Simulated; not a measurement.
**SnRu4: one candidate of a structure search**

The task: take a trial cell of SnRu4 to zero force and stress.

Method: DFT PBE, scalar-relativistic, plane waves, PAW.

## Step 1: The starting structure

It takes space group Pm-3m (No. 221, cubic). The conventional cell has a = 4.306 Å, b = 4.306 Å, c = 4.306 Å, α = 90.00°, β = 90.00°, γ = 90.00°. Sn (site symmetry m-3m) has 6 Ru at 2.15 Å in its first shell of neighbours. Ru (site symmetry 4/mmm) is surrounded by 2 Sn at 2.15 Å. Ru (site symmetry m-3m) is surrounded by 12 Ru at 3.04 Å.

Coordinates:

```
CELL_PARAMETERS angstrom
4.30618 0.00000 0.00000
0.00000 4.30618 0.00000
0.00000 0.00000 4.30618
ATOMIC_POSITIONS crystal
Sn 0.00000 0.00000 0.00000
Ru 0.50000 0.00000 0.00000
Ru 0.00000 0.50000 0.00000
Ru 0.00000 0.00000 0.50000
Ru 0.50000 0.50000 0.50000
```

The cell is invented: species swapped into a database cell of Co4N (Pm-3m, No. 221), with Ru on the Co sites and Sn on the N sites. Its size is a rough estimate.

## Step 2: Probe: one point on a coarse mesh

File input.yaml:

```yaml
crystal:
  lattice:
    - [4.30617584, 0.0, 0.0]
    - [0.0, 4.30617584, 0.0]
    - [0.0, 0.0, 4.30617584]
  atoms:
    - { symbol: Sn, position: [0.0, 0.0, 0.0] }
    - { symbol: Ru, position: [0.5, 0.0, 0.0] }
    - { symbol: Ru, position: [0.0, 0.5, 0.0] }
    - { symbol: Ru, position: [0.0, 0.0, 0.5] }
    - { symbol: Ru, position: [0.5, 0.5, 0.5] }
basis:
  ecutwfc: 420
kpoints:
  mp_grid: { grid: [4, 4, 4] }
hamiltonian:
  xc: pbe
scf:
  occupations: { method: gaussian, width: 0.1 }
  lower_state_search: "off"
output:
  forces: true
  stress: true
  eigenvalues: true
```

The run is started by

```sh
$ dft run input.yaml --threads 1 --pin off --max-ram 2560MiB --backend cpu --events-out ev --progress --plain --runs-dir out
```

The log of the run (excerpt; [...] marks lines left out):

```text
Warning: RAYON_NUM_THREADS=1 ignored (pool sized by the plan → 1); use --threads N
[...]
Pseudopotentials: kind: paw
Pseudopotential: Sn, paw, valence charge 14, recommended cutoff 420 eV (normal), Sn.paw
Pseudopotential: Ru, paw, valence charge 16, recommended cutoff 420 eV (normal), Ru.paw
Functional definition: PBE
[...]
Crystal: 5 atoms, lattice volume = 79.850 Å³
Basis set: ecut = 420 eV, 1551 PW (Γ), exchange–correlation on 60×60×60 points (8 copies of the dense FFT grid, shifted against one another)
Bands: 47, of which v1, the nominal top of the filled ones, is band 39 counted from 1 (38 counted from 0)
Symmetry: 48 space group operations
Space group: Pm-3m (ITA 221), of the structure as read, at distance tolerance 4.3e-5 Å
[...]
SCF converged after 8 iterations
Free energy (F): -29523.265668 eV
[...]
E sigma→0 (E₀):  -29523.244166 eV
Entropy (-TS):   -0.043005 eV (-8.601 meV/atom)
Fermi energy:    18.990692 eV
[...]
--- Forces (eV/Å), atoms counted from 1 ---
  atom   1  Sn    -0.00000000     0.00000000     0.00000000
  atom   2  Ru     0.00000000    -0.00000000     0.00000000
  atom   3  Ru     0.00000000     0.00000000    -0.00000000
  atom   4  Ru     0.00000000     0.00000000    -0.00000000
  atom   5  Ru     0.00000000     0.00000000    -0.00000000
[...]
--- Stress (GPa, compression-positive) ---
       61.946674       0.000000       0.000000
        0.000000      61.946674       0.000000
       -0.000000       0.000000      61.946674
  P = ⅓ Tr σ = 61.9467 GPa (619.467 kbar)
--- Band table (eV; the first three rows and the last of 10) ---
[...]
```

It took 6 s on 1 thread of AMD EPYC (Zen 3), shared host; peak memory 0.36 GiB.

The probe gives pressure 61.9 GPa, largest force 0.00 eV/Å, gap on this mesh none (metal). A cheap, loose relaxation comes first.

## Step 3: A loose first relaxation

Edit input.yaml of step 2 so:

```diff
@@ -24 +24,6 @@
   eigenvalues: true
+relax:
+  adjacent_minimum: "off"
+  f_tol: 0.04
+  max_steps: 70
+  cell: { stress_tol: 0.4 }
```

The run is started by

```sh
$ dft run input.yaml --threads 1 --pin off --max-ram 2560MiB --backend cpu --events-out ev --progress --plain --runs-dir out
```

The log of the run:

```text
Warning: RAYON_NUM_THREADS=1 ignored (pool sized by the plan → 1); use --threads N
Engine: dft, x86_64-unknown-linux-gnu
[... 4 set-up lines as earlier in the session ...]
  parameter kappa = 0.804
  parameter beta = 0.06672455060314922
  exchange = pbe_x(kappa = kappa, mu = beta*pi^2/3)
  correlation = pbe_c(beta = beta)
Crystal: 5 atoms, lattice volume = 79.850 Å³
Basis set: ecut = 420 eV, 1551 PW (Γ), exchange–correlation on 60×60×60 points (8 copies of the dense FFT grid, shifted against one another)
Bands: 47, of which v1, the nominal top of the filled ones, is band 39 counted from 1 (38 counted from 0)
[... 2 set-up lines as earlier in the session ...]
k-points: 10 of 64
Non-local potential: Sn, projectors of the file, l = 0: 2, l = 1: 2, l = 2: 2, l = 3: 2
Non-local potential: Ru, projectors of the file, l = 0: 3, l = 1: 2, l = 2: 2, l = 3: 1
PAW form: soft (Blöchl's): semilocal exchange-correlation on the pseudo side does not see the compensation charge
PAW one-centre angular grid: Sn, 590 points (default); XC on 64 Gauss nodes
PAW one-centre angular grid: Ru, 590 points (default); XC on 64 Gauss nodes
Initial density: superposition of atomic densities (neutral atoms: chi_scale 0, normalization atom), corrected by the library's trained network
Initial wavefunctions: pseudopotential atomic-orbital guess
Functional: x = pbe(κ = 0.804, μ = 0.2195149727645171), c = pbe(β = 0.06672455060314922)
SCF iter   1: F=—  HF=-29523.296614 eV  |F-HF|=—  |Δ(HF+E_count)|=         —  Δρ=1.46e-2  dr2=2.68e-1  ethr=1.77e-3  ⟨swp⟩=6.3  Hψ=1748  notcnv=0
preconditioner: auto → Kerker (q_TF=auto, 2.718 Å⁻¹)  [metal: Δε(μ)=0.050 eV  Ē_g=9.488 eV  σ=0.100 eV  W_gap=0.27  n_scr=26 (ndim 8)  ℏωp=28.2 eV  f_vac=0.000  D(μ)=8.09/eV (n_scr^D=92)]
SCF iter   2: F=—  HF=-29523.277546 eV  |F-HF|=—  |Δ(HF+E_count)|=   1.91e-2  Δρ=8.20e-3  dr2=1.03e-1  ethr=3.43e-4  ⟨swp⟩=1.0  Hψ=550  notcnv=0
SCF iter   3: F=—  HF=-29523.265614 eV  |F-HF|=—  |Δ(HF+E_count)|=   1.19e-2  Δρ=1.37e-3  dr2=2.32e-3  ethr=1.32e-4  ⟨swp⟩=1.2  Hψ=461  notcnv=0
SCF iter   4: F=—  HF=-29523.265400 eV  |F-HF|=—  |Δ(HF+E_count)|=   2.15e-4  Δρ=4.16e-4  dr2=1.14e-4  ethr=2.97e-6  ⟨swp⟩=2.0  Hψ=627  notcnv=0
SCF iter   5: F=—  HF=-29523.265376 eV  |F-HF|=—  |Δ(HF+E_count)|=   2.32e-5  Δρ=1.22e-4  dr2=2.36e-5  ethr=1.46e-7  ⟨swp⟩=2.4  Hψ=813  notcnv=0
SCF iter   6: F=—  HF=-29523.265668 eV  |F-HF|=—  |Δ(HF+E_count)|=   2.92e-4  Δρ=2.60e-5  dr2=5.37e-7  ethr=3.03e-8  ⟨swp⟩=2.0  Hψ=664  notcnv=0
SCF iter   7: F=—  HF=-29523.265668 eV  |F-HF|=—  |Δ(HF+E_count)|=   2.07e-8  Δρ=1.00e-5  dr2=1.07e-7  ethr=1.28e-10  ⟨swp⟩=10.3  Hψ=1985  notcnv=0
SCF iter   8: F=-29523.265668 eV  HF=-29523.265668 eV  |F-HF|=3.23e-9  |Δ(HF+E_count)|=   1.49e-9  Δρ=2.49e-6  dr2=4.72e-9  ethr=1.28e-10  ⟨swp⟩=4.0  Hψ=1454  notcnv=0
SCF 1 converged in 8 iterations: F = -29523.265668 eV  dr2 = 4.72e-9
relax step   1: F+E_penalty+E_count = -29523.26566833 eV  Δ(F+E_penalty+E_count) = +0.000e0 eV  max|allowed force component| = 2.587e-29 eV/Å  Δτ_max = 0.0000 Å  P = +61.947 GPa  Ω = 79.850 Å³  (8 SCF iters, dr2 threshold 1.00e-7 eV, accepted)
Crystal: 5 atoms, lattice volume = 92.107 Å³
Basis set: ecut = 420 eV, 1791 PW (Γ), exchange–correlation on 60×60×60 points (8 copies of the dense FFT grid, shifted against one another)
Initial density: handed on by an earlier stage of this run
Initial wavefunctions: those handed on with the density
SCF iter   1: F=—  HF=-29526.452872 eV  |F-HF|=—  |Δ(HF+E_count)|=         —  Δρ=4.50e-2  dr2=4.56e0  ethr=3.10e-3  ⟨swp⟩=6.4  Hψ=1796  notcnv=0
preconditioner: auto → Kerker (q_TF=auto, 2.654 Å⁻¹)  [metal: Δε(μ)=0.056 eV  Ē_g=8.513 eV  σ=0.100 eV  W_gap=0.29  n_scr=26 (ndim 8)  ℏωp=26.2 eV  f_vac=0.000  D(μ)=12.29/eV (n_scr^D=178)]
SCF iter   2: F=—  HF=-29526.291796 eV  |F-HF|=—  |Δ(HF+E_count)|=   1.61e-1  Δρ=2.04e-2  dr2=1.03e0  ethr=3.10e-3  ⟨swp⟩=1.0  Hψ=550  notcnv=0
SCF iter   3: F=—  HF=-29526.240620 eV  |F-HF|=—  |Δ(HF+E_count)|=   5.12e-2  Δρ=3.12e-3  dr2=2.40e-2  ethr=1.33e-3  ⟨swp⟩=1.2  Hψ=460  notcnv=0  defer=5
SCF iter   4: F=—  HF=-29526.238498 eV  |F-HF|=—  |Δ(HF+E_count)|=   2.12e-3  Δρ=9.44e-4  dr2=6.19e-4  ethr=3.08e-5  ⟨swp⟩=2.0  Hψ=600  notcnv=0  defer=9
SCF iter   5: F=—  HF=-29526.238437 eV  |F-HF|=—  |Δ(HF+E_count)|=   6.12e-5  Δρ=2.45e-4  dr2=5.92e-5  ethr=7.93e-7  ⟨swp⟩=2.0  Hψ=646  notcnv=0  defer=10
SCF iter   6: F=—  HF=-29526.238302 eV  |F-HF|=—  |Δ(HF+E_count)|=   1.35e-4  Δρ=7.32e-5  dr2=6.80e-6  ethr=7.58e-8  ⟨swp⟩=2.0  Hψ=626  notcnv=0  defer=10
SCF iter   7: F=-29526.238301 eV  HF=-29526.238301 eV  |F-HF|=1.11e-7  |Δ(HF+E_count)|=   1.52e-6  Δρ=2.38e-5  dr2=3.38e-7  ethr=6.41e-10  ⟨swp⟩=8.1  Hψ=2198  notcnv=0
SCF 2 converged in 7 iterations: F = -29526.238301 eV  dr2 = 3.38e-7
relax step   2: F+E_penalty+E_count = -29526.23830056 eV  Δ(F+E_penalty+E_count) = -2.973e0 eV  max|allowed force component| = 1.558e-29 eV/Å  Δτ_max = 0.0000 Å  P = +21.042 GPa  Ω = 92.107 Å³  energy of the carried Pulay correction = -1.982e-2 eV  (7 SCF iters, dr2 threshold 5.00e-7 eV, accepted)
Crystal: 5 atoms, lattice volume = 99.982 Å³
Basis set: ecut = 420 eV, 1935 PW (Γ), exchange–correlation on 60×60×60 points (8 copies of the dense FFT grid, shifted against one another)
iter 1 solved again at ethr=1.96e-3 eV; its pass at ethr=3.10e-3 eV (dr2=1.53e0 eV) is discarded
SCF iter   1: F=—  HF=-29526.941496 eV  |F-HF|=—  |Δ(HF+E_count)|=         —  Δρ=2.47e-2  dr2=1.53e0  ethr=1.96e-3  ⟨swp⟩=1.0  Hψ=2015  notcnv=0
preconditioner: auto → Kerker (q_TF=auto, 2.618 Å⁻¹)  [metal: Δε(μ)=0.041 eV  Ē_g=8.122 eV  σ=0.100 eV  W_gap=0.23  n_scr=26 (ndim 8)  ℏωp=25.2 eV  f_vac=0.000  D(μ)=12.54/eV (n_scr^D=178)]
SCF iter   2: F=—  HF=-29526.889404 eV  |F-HF|=—  |Δ(HF+E_count)|=   5.21e-2  Δρ=1.19e-2  dr2=3.83e-1  ethr=1.96e-3  ⟨swp⟩=1.0  Hψ=470  notcnv=0
SCF iter   3: F=—  HF=-29526.870972 eV  |F-HF|=—  |Δ(HF+E_count)|=   1.84e-2  Δρ=1.69e-3  dr2=8.03e-3  ethr=4.91e-4  ⟨swp⟩=1.0  Hψ=470  notcnv=0
SCF iter   4: F=—  HF=-29526.870717 eV  |F-HF|=—  |Δ(HF+E_count)|=   2.55e-4  Δρ=2.55e-4  dr2=6.85e-5  ethr=1.03e-5  ⟨swp⟩=1.8  Hψ=521  notcnv=0
SCF iter   5: F=—  HF=-29526.869921 eV  |F-HF|=—  |Δ(HF+E_count)|=   7.96e-4  Δρ=7.84e-5  dr2=4.14e-6  ethr=8.78e-8  ⟨swp⟩=2.0  Hψ=852  notcnv=0
SCF iter   6: F=—  HF=-29526.869921 eV  |F-HF|=—  |Δ(HF+E_count)|=   3.45e-7  Δρ=2.02e-5  dr2=6.32e-7  ethr=6.41e-10  ⟨swp⟩=7.9  Hψ=1976  notcnv=0
SCF iter   7: F=-29526.869920 eV  HF=-29526.869920 eV  |F-HF|=3.65e-8  |Δ(HF+E_count)|=   1.07e-7  Δρ=7.54e-6  dr2=8.00e-8  ethr=6.41e-10  ⟨swp⟩=4.1  Hψ=1427  notcnv=0
SCF 3 converged in 7 iterations: F = -29526.869920 eV  dr2 = 8.00e-8
relax step   3: F+E_penalty+E_count = -29526.86992038 eV  Δ(F+E_penalty+E_count) = -6.316e-1 eV  max|allowed force component| = 2.396e-29 eV/Å  Δτ_max = 0.0000 Å  P = +6.132 GPa  Ω = 99.982 Å³  energy of the carried Pulay correction = -3.114e-2 eV  (7 SCF iters, dr2 threshold 5.00e-7 eV, accepted)
[... 12 lines left out ...]
relax step   4: F+E_penalty+E_count = -29526.94300778 eV  Δ(F+E_penalty+E_count) = -7.309e-2 eV  max|allowed force component| = 1.883e-28 eV/Å  Δτ_max = 0.0000 Å  P = -0.823 GPa  Ω = 105.066 Å³  energy of the carried Pulay correction = -3.795e-2 eV  (6 SCF iters, dr2 threshold 5.00e-7 eV, accepted)
[... 12 lines left out ...]
relax step   5: F+E_penalty+E_count = -29526.94560832 eV  Δ(F+E_penalty+E_count) = -2.601e-3 eV  max|allowed force component| = 2.898e-29 eV/Å  Δτ_max = 0.0000 Å  P = +0.007 GPa  Ω = 104.393 Å³  energy of the carried Pulay correction = -3.707e-2 eV  (6 SCF iters, dr2 threshold 5.00e-7 eV, accepted)
[... 11 lines left out ...]
relax step   6: F+E_penalty+E_count = -29527.00324053 eV  Δ(F+E_penalty+E_count) = -5.763e-2 eV  max|allowed force component| = 1.362e-29 eV/Å  Δτ_max = 0.0000 Å  P = +0.775 GPa  Ω = 104.393 Å³  stress off target by 7.75e-1 GPa  SCF on the basis re-selected at this cell (its energy is not comparable with the rows above)  (6 SCF iters)
[... 13 lines left out ...]
relax step   7: F+E_penalty+E_count = -29527.00450050 eV  Δ(F+E_penalty+E_count) = -1.260e-3 eV  max|allowed force component| = 3.784e-29 eV/Å  Δτ_max = 0.0000 Å  P = +0.079 GPa  Ω = 105.019 Å³  energy of the carried Pulay correction = -3.978e-4 eV  (6 SCF iters, dr2 threshold 5.00e-7 eV, accepted)
iter 1 solved again at ethr=9.70e-8 eV; its pass at ethr=3.10e-3 eV (dr2=7.57e-5 eV) is discarded
SCF iter   1: F=—  HF=-29527.004536 eV  |F-HF|=—  |Δ(HF+E_count)|=         —  Δρ=8.04e-6  dr2=1.70e-8  ethr=9.70e-8  ⟨swp⟩=3.4  Hψ=3113  notcnv=0
eigensolver tolerance schedule: the retry pair's looser diagonalisation over-reported the residual by 4440.84 of it (diagonalisation noise at 0.16 of the residual, at the tolerance the schedule requests for it); recorded, not acted on — ethr = c·dr2/N_el stays at c = 1.0e-1
preconditioner: auto → Kerker (q_TF=auto, 2.596 Å⁻¹)  [metal: Δε(μ)=0.107 eV  Ē_g=7.950 eV  σ=0.100 eV  W_gap=0.47  n_scr=26 (ndim 8)  ℏωp=24.6 eV  f_vac=0.000  D(μ)=11.91/eV (n_scr^D=170)]
SCF iter   2: F=—  HF=-29527.004689 eV  |F-HF|=—  |Δ(HF+E_count)|=   1.54e-4  Δρ=4.31e-6  dr2=5.39e-9  ethr=2.18e-11  ⟨swp⟩=3.0  Hψ=1047  notcnv=0
iter 3 did not close the SCF: its close was put off for the readings that it lacked (scf_convergence_deferred on its scf_iter line)
SCF iter   3: F=-29527.004689 eV  HF=-29527.004689 eV  |F-HF|=3.93e-10  |Δ(HF+E_count)|=   1.80e-8  Δρ=1.24e-6  dr2=1.22e-9  ethr=6.91e-12  ⟨swp⟩=2.1  Hψ=858  notcnv=0
iter 4 did not close the SCF: its close was put off for the readings that it lacked (scf_convergence_deferred on its scf_iter line)
SCF iter   4: F=-29527.004689 eV  HF=-29527.004689 eV  |F-HF|=5.09e-11  |Δ(HF+E_count)|=  9.31e-10  Δρ=3.69e-7  dr2=1.41e-10  ethr=1.56e-12  ⟨swp⟩=2.6  Hψ=617  notcnv=0
iter 5 did not close the SCF: its close was put off for the readings that it lacked (scf_convergence_deferred on its scf_iter line)
SCF iter   5: F=-29527.004689 eV  HF=-29527.004689 eV  |F-HF|=2.91e-11  |Δ(HF+E_count)|=    0.00e0  Δρ=1.73e-7  dr2=3.52e-11  ethr=1.00e-12  ⟨swp⟩=1.1  Hψ=473  notcnv=0
iter 6 did not close the SCF: its close was put off for the readings that it lacked (scf_convergence_deferred on its scf_iter line)
SCF iter   6: F=-29527.004689 eV  HF=-29527.004689 eV  |F-HF|=3.64e-12  |Δ(HF+E_count)|=  3.64e-12  Δρ=6.64e-8  dr2=1.90e-12  ethr=1.00e-12  ⟨swp⟩=1.0  Hψ=470  notcnv=0
SCF iter   7: F=-29527.004689 eV  HF=-29527.004689 eV  |F-HF|=1.09e-11  |Δ(HF+E_count)|=  7.28e-12  Δρ=2.15e-8  dr2=2.78e-13  ethr=1.00e-12  ⟨swp⟩=1.1  Hψ=981  notcnv=0
SCF 8 converged in 7 iterations: F = -29527.004689 eV  dr2 = 2.78e-13
relax step   8: F+E_penalty+E_count = -29527.00468919 eV  Δ(F+E_penalty+E_count) = -1.887e-4 eV  max|allowed force component| = 1.722e-29 eV/Å  Δτ_max = 0.0000 Å  P = +0.076 GPa  Ω = 105.019 Å³  stress off target by 7.58e-2 GPa  SCF on the basis re-selected at this cell (its energy is not comparable with the rows above)  (7 SCF iters)
basis re-selected at this cell: Δ(F+E_penalty+E_count) = -1.887e-4 eV, ΔP = -0.003 GPa vs the last step (what re-selecting the basis moved, of the pressure what is left beyond the Pulay correction that the steps carried, after the strain that the cell walked since its last selection, with what the two solves' SCF thresholds leave and, on support functions, any second-order correction that the steps lacked; it is no measure of the basis error at this ecutwfc). This SCF's stress stands 7.58e-2 GPa from its target on what of the cell is left free (relax.cell.stress_tol is 4.00e-1 GPa) and its largest allowed force component is 1.72e-29 eV/Å (relax.f_tol is 4.00e-2 eV/Å): within both
SCF converged after 7 iterations
Free energy (F): -29527.004689 eV
Harris-Foulkes:  -29527.004689 eV  (|F-HF|=1.09e-11)
Internal energy: -29526.945139 eV  (E = F + TS)
E sigma→0 (E₀):  -29526.974914 eV
Entropy (-TS):   -0.059550 eV (-11.910 meV/atom)
Fermi energy:    13.211910 eV
--- Per-component energies (eV) ---
  E_band       = -839.929822
  E_kinetic    = 2240.619491
  E_local      = -8345.694082  (includes V_loc(G=0)·N_el)
  E_nonlocal   = 1358.881657
  E_hartree    = 3099.370683
  E_xc         = -1133.096339
  E_vxc        = -1036.985763  (∫ρ·V_xc dr)
  E_paw        = -17988.758267  (= ΣΔE_a)
  E_vpaw       = -1255.491843  (= ΣTr[D̂ρ^β])
  E_aug_tail   = -0.000659  (compensation charges beyond the density's cutoff)
  E_ewald      = -8758.267624
  E_smearing   = -0.059550  (= −TS)
  E_closure    = 0.000000  (closes the sum)
  Σ components = -29527.004689   (vs F -29527.004689, Δ=0.00e0)
--- Forces (eV/Å), atoms counted from 1 ---
  atom   1  Sn     0.00000000     0.00000000     0.00000000
  atom   2  Ru    -0.00000000     0.00000000    -0.00000000
  atom   3  Ru    -0.00000000     0.00000000    -0.00000000
  atom   4  Ru     0.00000000    -0.00000000    -0.00000000
  atom   5  Ru    -0.00000000     0.00000000     0.00000000
  max |Σ_I F_I| component: 2.96e-29 eV/Å
--- Stress (GPa, compression-positive) ---
        0.075823       0.000000       0.000000
        0.000000       0.075823      -0.000000
       -0.000000      -0.000000       0.075823
  P = ⅓ Tr σ = 0.0758 GPa (0.758 kbar)
--- Band table (eV; the first three rows and the last of 10) ---
  k-point 0: bands = ["-58.8914", "-58.8375", "-58.8285", "-58.8285", "-29.0375", "-29.0375", "-29.0375", "-28.8605", "-28.8605", "-28.8605", "-28.7962", "-28.7962", "-28.7962", "-28.7833", "-28.7833", "-28.7833", "-7.9588", "-7.9588", "-7.6582", "-7.6582", "-7.6582", "3.4483", "9.3676", "10.5174", "10.5174", "10.5174", "10.6620", "10.6620", "11.9708", "11.9708", "11.9708", "12.7008", "12.7008", "12.8389", "12.8389", "12.8389", "13.4694", "13.4694", "13.4723", "13.4723", "13.4723", "13.6886", "13.8783", "13.8783", "13.8783", "18.5764", "19.0673"]
  k-point 1: bands = ["-58.8912", "-58.8363", "-58.8292", "-58.8285", "-29.0481", "-29.0356", "-29.0356", "-28.8577", "-28.8577", "-28.8545", "-28.7974", "-28.7974", "-28.7964", "-28.7934", "-28.7870", "-28.7870", "-7.9586", "-7.8749", "-7.6580", "-7.6474", "-7.6474", "3.8164", "9.6085", "10.4949", "10.5181", "10.5181", "10.6645", "10.9353", "10.9466", "11.7634", "11.8306", "11.8306", "12.1970", "12.1970", "12.7489", "12.8582", "13.3212", "13.3521", "13.3765", "13.3765", "13.4728", "13.4861", "13.8770", "14.8822", "14.8822", "18.3646", "18.8456"]
  k-point 2: bands = ["-58.8910", "-58.8348", "-58.8303", "-58.8285", "-29.0591", "-29.0337", "-29.0337", "-28.8548", "-28.8548", "-28.8450", "-28.8066", "-28.7979", "-28.7979", "-28.7966", "-28.7918", "-28.7918", "-7.9585", "-7.7905", "-7.6578", "-7.6365", "-7.6365", "4.3230", "8.8404", "10.5076", "10.5076", "10.5729", "10.8386", "10.8996", "11.3155", "11.4321", "11.4321", "11.4695", "12.4548", "12.6349", "12.6349", "12.6748", "12.6748", "12.7319", "12.8514", "13.0570", "13.3483", "13.4733", "13.8758", "15.8732", "15.8732", "18.1990", "18.6252"]
  k-point 9: bands = ["-58.8909", "-58.8304", "-58.8304", "-58.8304", "-29.1215", "-29.0275", "-29.0275", "-28.8783", "-28.8783", "-28.8783", "-28.8000", "-28.8000", "-28.8000", "-28.7711", "-28.7711", "-28.7711", "-7.6979", "-7.6979", "-7.6148", "-7.6148", "-7.6148", "6.6269", "8.1776", "8.1776", "8.1776", "10.4392", "11.1275", "11.1275", "11.1275", "11.7100", "11.7100", "11.7100", "12.1791", "12.1791", "13.1794", "13.1794", "13.1794", "13.4652", "13.4652", "13.4652", "13.7117", "13.7117", "14.0689", "14.0689", "14.0689", "16.4544", "16.4544"]
--- Relaxed structure (6 steps of the walk, 6 accepted, 2 SCFs on fresh bases) ---
  F+E_penalty+E_count = -29527.00468919 eV   max|allowed force component| = 1.722e-29 eV/Å   (the final SCF, on the basis selected at the relaxed cell)
  cell:  # Å, volume = 105.0188 Å³
    - [4.717975304214458, 4.100625839924489e-33, -1.2839532962581573e-33]
    - [4.100625839924489e-33, 4.717975304214458, 0.0]
    - [-1.2839532962581573e-33, 0.0, 4.717975304214458]
  atoms:
    - { symbol: Sn, position: [9.690380439435507e-36, -1.3068037082890235e-35, 3.91342286974853e-36] }
    - { symbol: Ru, position: [0.5, 4.635542565958197e-36, -7.454138799448598e-37] }
    - { symbol: Ru, position: [-1.4908277598318597e-36, 0.5, 1.1181208199358997e-36] }
    - { symbol: Ru, position: [-1.4908277598391937e-36, 5.590604099543909e-37, 0.5] }
    - { symbol: Ru, position: [0.5, 0.5, 0.5] }
```

Run time: 49 s. Hardware: 1 thread of AMD EPYC (Zen 3), shared host; peak memory 0.41 GiB.

Relaxation path:

| step | energy from step 1 (eV/cell) | largest force component (eV/Å) | pressure (GPa) | volume (Å³) |
| --- | --- | --- | --- | --- |
| 1 | 0.0000 | 0.0000 | 61.95 | 79.85 |
| 2 | -2.9726 | 0.0000 | 21.04 | 92.11 |
| 3 | -3.6043 | 0.0000 | 6.13 | 99.98 |
| 4 | -3.6773 | 0.0000 | -0.82 | 105.07 |
| 5 | -3.6799 | 0.0000 | 0.01 | 104.39 |
| 6 | -3.7376 | 0.0000 | 0.78 | 104.39 |
| 7 | -3.7388 | 0.0000 | 0.08 | 105.02 |
| 8 | -3.7390 | 0.0000 | 0.08 | 105.02 |

Step 1 is the start. Steps 6, 8 each repeat the geometry before them on a plane-wave basis chosen anew, so the energy can jump there without any move.

|  | before | after | change |
| --- | --- | --- | --- |
| a (Å) | 4.306 | 4.718 | +9.6 % |
| b (Å) | 4.306 | 4.718 | +9.6 % |
| c (Å) | 4.306 | 4.718 | +9.6 % |
| volume (Å³/atom) | 15.97 | 21.00 | +31.5 % |
| shortest distance (Å) | 2.153 | 2.359 | +9.6 % |
| space group (0.01 Å) | Pm-3m | Pm-3m | same |

Forces and stress were held to the start's 48 operations: a distortion of lower symmetry was not tested.

[end of part 1 of 3]
